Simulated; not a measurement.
# The titanium atom (triplet): density functionals in def2-SVPD

Aim: run the titanium atom (triplet) with a set of functionals in one basis and compare levels, spin and time.

Program: an electronic-structure code, Gaussian basis. Level of theory: def2-SVPD, all electrons in the functionals, frozen cores in the correlation of double hybrids and RPA. These are calculated values, not measurements.

To be run: SPW92, PBE, BLYP, revPBE, r2SCAN, B97M-V, PBE0, B3LYP, r2SCANh, r2SCAN0, BHLYP, CAM-B3LYP, wB97X-V, wB97M-V, HSE06, B2PLYP, PBE-QIDH.

8 further runs of the same task are left out: 8 for a known fault of the program.

### Step 1. The atom

A free atom, in its lowest state of this spin that the program finds.

1 atom, charge 0, spin multiplicity 3.

No dispersion term is added; B97M-V, wB97X-V, wB97M-V hold VV10 nonlocal correlation. B3LYP takes the VWN-RPA correlation. HSE06 is the plane-wave form.

### Step 2. SPW92 (unrestricted)

File in.yaml:

```yaml
crystal:
  periodic: [false, false, false]
  atoms:
    - {symbol: Ti, position_ang: [0.000000, 0.000000, 0.000000]}
basis:
  gaussian: {orbitals: def2-SVPD}
magnetization: {spin_polarized: true, initial_magnetization: 2}
hamiltonian: {xc: {name: SPW92}}
```

The run is started by

```console
dft run in.yaml --threads 1 --pin off --events-out ev --progress --plain --max-ram 2393MiB
```

Output:

```text
Functional definition: SPW92
  name "SPW92"
  cite "Dirac, Proc. Camb. Phil. Soc. 26, 376 (1930) doi:10.1017/S0305004100016108"
  cite "Slater, Phys. Rev. 81, 385 (1951) doi:10.1103/PhysRev.81.385"
  cite "Perdew & Wang, Phys. Rev. B 45, 13244 (1992) doi:10.1103/PhysRevB.45.13244"
  exchange = slater_x
  correlation = pw_c
376 factors; their error is unknown
mean field evaluation 1: about -23036.0512 eV, gradient 3.9e1 eV
mean field evaluation 2: about -23000.2257 eV, gradient 7.5e1 eV
mean field evaluation 4: about -23051.2407 eV, gradient 9.9e0 eV
mean field evaluation 8: about -23050.1351 eV, gradient 1.3e1 eV
mean field evaluation 16: about -23052.3001 eV, gradient 3.7e-2 eV
mean field evaluation 32: about -23052.2893 eV, gradient 9.2e-1 eV
mean field evaluation 64: about -23052.3018 eV, gradient 1.4e-5 eV
mean field evaluation 96: about -23052.2105 eV, gradient 2.7e-6 eV
mean field evaluation 128: about -23049.9716 eV, gradient 1.3e1 eV
mean field evaluation 160: about -23052.3001 eV, gradient 1.1e-5 eV
mean field evaluation 192: about -23052.3017 eV, gradient 4.1e-2 eV
mean field evaluation 224: about -23040.9747 eV, gradient 3.0e1 eV
mean field evaluation 256: about -23047.0567 eV, gradient 2.0e0 eV
mean field evaluation 288: about -23052.1853 eV, gradient 8.1e-1 eV
mean field evaluation 320: about -23052.3055 eV, gradient 8.2e-3 eV
mean field -23052.30555373 eV, -847.1566036857 hartree, gradient 7.9e-6 eV, S^2 2.245125; 16 other end points of the search recorded, 0 dependent functions left out
reference -23052.30558373 eV, -847.1566047882 hartree; 12, 10 occupied and 22, 24 virtual orbitals, 376 factors
Total energy: -23052.30558373 eV, -847.1566047882 hartree
```

Wall time 2.4 s (1 thread of AMD EPYC 9R45, shared host).

From the report: ⟨S²⟩ of the determinant 2.245 (pure triplet: 2.00).

### Step 3. PBE (unrestricted)

Changes to in.yaml since step 2:

```diff
@@ -7,2 +7,3 @@
 magnetization: {spin_polarized: true, initial_magnetization: 2}
-hamiltonian: {xc: {name: SPW92}}
+hamiltonian: {xc: {name: PBE}}
+output: {orbitals: {seedname: orbitals}}
```

Launched as before.

Output, shortened:

```text
Functional definition: PBE
  name "PBE"
  cite "Perdew, Burke & Ernzerhof, Phys. Rev. Lett. 77, 3865 (1996) doi:10.1103/PhysRevLett.77.3865"
  parent pbe
[...]
376 factors; their error is unknown
[...]
mean field -23102.23781634 eV, -848.9915804912 hartree, gradient 8.5e-6 eV, S^2 2.245451; 24 other end points of the search recorded, 0 dependent functions left out
reference -23102.23784872 eV, -848.9915816811 hartree; 12, 10 occupied and 22, 24 virtual orbitals, 376 factors
Total energy: -23102.23784872 eV, -848.9915816811 hartree
```

Run time: 9.5 s. Hardware: 1 thread of AMD EPYC 9R45, shared host.

From the report: ⟨S²⟩ of the determinant 2.245 (pure triplet: 2.00).

### Step 4. BLYP (unrestricted)

Changes to in.yaml since step 3:

```diff
@@ -7,3 +7,2 @@
 magnetization: {spin_polarized: true, initial_magnetization: 2}
-hamiltonian: {xc: {name: PBE}}
-output: {orbitals: {seedname: orbitals}}
+hamiltonian: {xc: {name: BLYP}}
```

Same command.

Output, shortened:

```text
Functional definition: BLYP
  name "BLYP"
  cite "Becke, Phys. Rev. A 38, 3098 (1988) doi:10.1103/PhysRevA.38.3098"
  cite "Lee, Yang & Parr, Phys. Rev. B 37, 785 (1988) doi:10.1103/PhysRevB.37.785"
[...]
376 factors; their error is unknown
[...]
mean field -23109.36212511 eV, -849.2533940097 hartree, gradient 5.6e-6 eV, S^2 2.167555; 4 other end points of the search recorded, 0 dependent functions left out
reference -23109.36232767 eV, -849.2534014536 hartree; 12, 10 occupied and 22, 24 virtual orbitals, 376 factors
Total energy: -23109.36232767 eV, -849.2534014536 hartree
```

Run time: 3.9 s. Hardware: 1 thread of AMD EPYC 9R45, shared host.

From the report: ⟨S²⟩ of the determinant 2.168 (pure triplet: 2.00).

### Step 5. revPBE (unrestricted)

Changes to in.yaml since step 4:

```diff
@@ -7,2 +7,2 @@
 magnetization: {spin_polarized: true, initial_magnetization: 2}
-hamiltonian: {xc: {name: BLYP}}
+hamiltonian: {xc: {name: revPBE}}
```

The command is unchanged.

Output, shortened:

```text
Functional definition: revPBE
  name "revPBE"
  cite "Zhang & Yang, Phys. Rev. Lett. 80, 890 (1998) doi:10.1103/PhysRevLett.80.890"
  cite "Perdew, Burke & Ernzerhof, Phys. Rev. Lett. 77, 3865 (1996) doi:10.1103/PhysRevLett.77.3865"
[...]
376 factors; their error is unknown
[...]
mean field -23105.77446420 eV, -849.1215499030 hartree, gradient 3.0e-6 eV, S^2 2.299164; 22 other end points of the search recorded, 0 dependent functions left out
reference -23105.77450355 eV, -849.1215513489 hartree; 12, 10 occupied and 22, 24 virtual orbitals, 376 factors
Total energy: -23105.77450355 eV, -849.1215513489 hartree
```

Wall time 8 s (1 thread of AMD EPYC 9R45, shared host).

From the report: ⟨S²⟩ of the determinant 2.299 (pure triplet: 2.00).

### Step 6. r2SCAN (unrestricted)

Changes to in.yaml since step 5:

```diff
@@ -7,2 +7,2 @@
 magnetization: {spin_polarized: true, initial_magnetization: 2}
-hamiltonian: {xc: {name: revPBE}}
+hamiltonian: {xc: {name: r2SCAN}}
```

Same command.

Output, shortened:

```text
Functional definition: r2SCAN
  name "r2SCAN"
  cite "Furness, Kaplan, Ning, Perdew & Sun, J. Phys. Chem. Lett. 11, 8208 (2020) doi:10.1021/acs.jpclett.0c02405"
  cite "Furness, Kaplan, Ning, Perdew & Sun, J. Phys. Chem. Lett. 11, 9248 (2020) doi:10.1021/acs.jpclett.0c03077"
  parent r2scan
[...]
376 factors; their error is unknown
[...]
mean field -23107.66216965 eV, -849.1909217988 hartree, gradient 4.7e-6 eV, S^2 2.339800; 14 other end points of the search recorded, 0 dependent functions left out
reference -23107.66220369 eV, -849.1909230496 hartree; 12, 10 occupied and 22, 24 virtual orbitals, 376 factors
Total energy: -23107.66220369 eV, -849.1909230496 hartree
```

It took 12 s on 1 thread of AMD EPYC 9R45, shared host.

From the report: ⟨S²⟩ of the determinant 2.340 (pure triplet: 2.00).

### Step 7. B97M-V (unrestricted)

Changes to in.yaml since step 6:

```diff
@@ -7,2 +7,2 @@
 magnetization: {spin_polarized: true, initial_magnetization: 2}
-hamiltonian: {xc: {name: r2SCAN}}
+hamiltonian: {xc: {name: B97M-V}}
```

The command is unchanged.

Output, shortened:

```text
Functional definition: B97M-V
  name "B97M-V"
  cite "Mardirossian & Head-Gordon, J. Chem. Phys. 142, 074111 (2015) doi:10.1063/1.4907719"
  cite "Becke, J. Chem. Phys. 107, 8554 (1997) doi:10.1063/1.475007"
  cite "Vydrov & Van Voorhis, J. Chem. Phys. 133, 244103 (2010) doi:10.1063/1.3521275"
  # Of w^i u^j: cxij and so on, Table III.
[...]
  gx(w, u) = cx00 + cx01*u + cx02*u^2 + (cx10 + cx11*u)*w
  gss(w, u) = css00 + css02*u^2 + css10*w + (css32*w^3 + css42*w^4)*u^2
  gos(w, u) = cos00 + cos01*u + cos03*u^3 + cos10*w + cos32*w^3*u^2
[...]
      + integral(e_c_pw_mod_opposite_spin*gos(b97_w_opposite, b97_u_opposite)) + vv10(b, c)
376 factors; their error is unknown
[...]
mean field -23102.96563666 eV, -849.0183273946 hartree, gradient 2.5e-6 eV, S^2 2.004731; 10 other end points of the search recorded, 0 dependent functions left out
reference -23102.96568378 eV, -849.0183291263 hartree; 12, 10 occupied and 22, 24 virtual orbitals, 376 factors
Total energy: -23102.96568378 eV, -849.0183291263 hartree
```

It took 14 s on 1 thread of AMD EPYC 9R45, shared host.

From the report: ⟨S²⟩ of the determinant 2.005 (pure triplet: 2.00).

### Step 8. PBE0 (unrestricted)

Changes to in.yaml since step 7:

```diff
@@ -7,2 +7,3 @@
 magnetization: {spin_polarized: true, initial_magnetization: 2}
-hamiltonian: {xc: {name: B97M-V}}
+hamiltonian: {xc: {name: PBE0}}
+output: {orbitals: {seedname: orbitals}}
```

Same command.

Output, shortened:

```text
Functional definition: PBE0
  name "PBE0"
  cite "Adamo & Barone, J. Chem. Phys. 110, 6158 (1999) doi:10.1063/1.478522"
  cite "Perdew, Burke & Ernzerhof, Phys. Rev. Lett. 77, 3865 (1996) doi:10.1103/PhysRevLett.77.3865"
  parent pbe
[...]
252 factors; integrals over basis functions are off by at most 7.6e-5 eV
[...]
mean field -23103.36646556 eV, -849.0330575852 hartree, gradient 5.5e-6 eV, S^2 2.002966; 5 other end points of the search recorded, 0 dependent functions left out
reference -23103.36648964 eV, -849.0330584699 hartree; 12, 10 occupied and 22, 24 virtual orbitals, 252 factors
Total energy: -23103.36648964 eV, -849.0330584699 hartree
```

It took 0.81 s on 1 thread of AMD EPYC 9R45, shared host.

From the report: ⟨S²⟩ of the determinant 2.003 (pure triplet: 2.00).

### Step 9. B3LYP (unrestricted)

Changes to in.yaml since step 8:

```diff
@@ -7,3 +7,2 @@
 magnetization: {spin_polarized: true, initial_magnetization: 2}
-hamiltonian: {xc: {name: PBE0}}
-output: {orbitals: {seedname: orbitals}}
+hamiltonian: {xc: {name: B3LYP}}
```

The command is unchanged.

Output, shortened:

```text
Functional definition: B3LYP
  name "B3LYP"
  cite "Stephens, Devlin, Chabalowski & Frisch, J. Phys. Chem. 98, 11623 (1994) doi:10.1021/j100096a001"
  cite "Becke, Phys. Rev. A 38, 3098 (1988) doi:10.1103/PhysRevA.38.3098"
  cite "Lee, Yang & Parr, Phys. Rev. B 37, 785 (1988) doi:10.1103/PhysRevB.37.785"
  cite "Vosko, Wilk & Nusair, Can. J. Phys. 58, 1200 (1980) doi:10.1139/p80-159"
[...]
252 factors; integrals over basis functions are off by at most 7.6e-5 eV
[...]
mean field -23109.42035652 eV, -849.2555339744 hartree, gradient 1.3e-5 eV, S^2 2.001956; 6 other end points of the search recorded, 0 dependent functions left out
reference -23109.42050987 eV, -849.2555396101 hartree; 12, 10 occupied and 22, 24 virtual orbitals, 252 factors
Total energy: -23109.42050987 eV, -849.2555396101 hartree
```

Wall time 0.96 s (1 thread of AMD EPYC 9R45, shared host).

From the report: ⟨S²⟩ of the determinant 2.002 (pure triplet: 2.00).

### Step 10. r2SCANh (unrestricted)

Changes to in.yaml since step 9:

```diff
@@ -7,2 +7,2 @@
 magnetization: {spin_polarized: true, initial_magnetization: 2}
-hamiltonian: {xc: {name: B3LYP}}
+hamiltonian: {xc: {name: r2SCANh}}
```

Launched as before.

Output, shortened:

```text
Functional definition: r2SCANh
  name "r2SCANh"
  cite "Bursch, Neugebauer, Ehlert & Grimme, J. Chem. Phys. 156, 134105 (2022) doi:10.1063/5.0086040"
  cite "Furness, Kaplan, Ning, Perdew & Sun, J. Phys. Chem. Lett. 11, 8208 (2020) doi:10.1021/acs.jpclett.0c02405"
  cite "Furness, Kaplan, Ning, Perdew & Sun, J. Phys. Chem. Lett. 11, 9248 (2020) doi:10.1021/acs.jpclett.0c03077"
  parent r2scan
[...]
252 factors; integrals over basis functions are off by at most 7.6e-5 eV
[...]
mean field -23107.58801021 eV, -849.1881964894 hartree, gradient 5.6e-6 eV, S^2 2.211351; 17 other end points of the search recorded, 0 dependent functions left out
reference -23107.58804093 eV, -849.1881976183 hartree; 12, 10 occupied and 22, 24 virtual orbitals, 252 factors
Total energy: -23107.58804093 eV, -849.1881976183 hartree
```

Wall time 9 s (1 thread of AMD EPYC 9R45, shared host).

From the report: ⟨S²⟩ of the determinant 2.211 (pure triplet: 2.00).

[end of part 1 of 2]
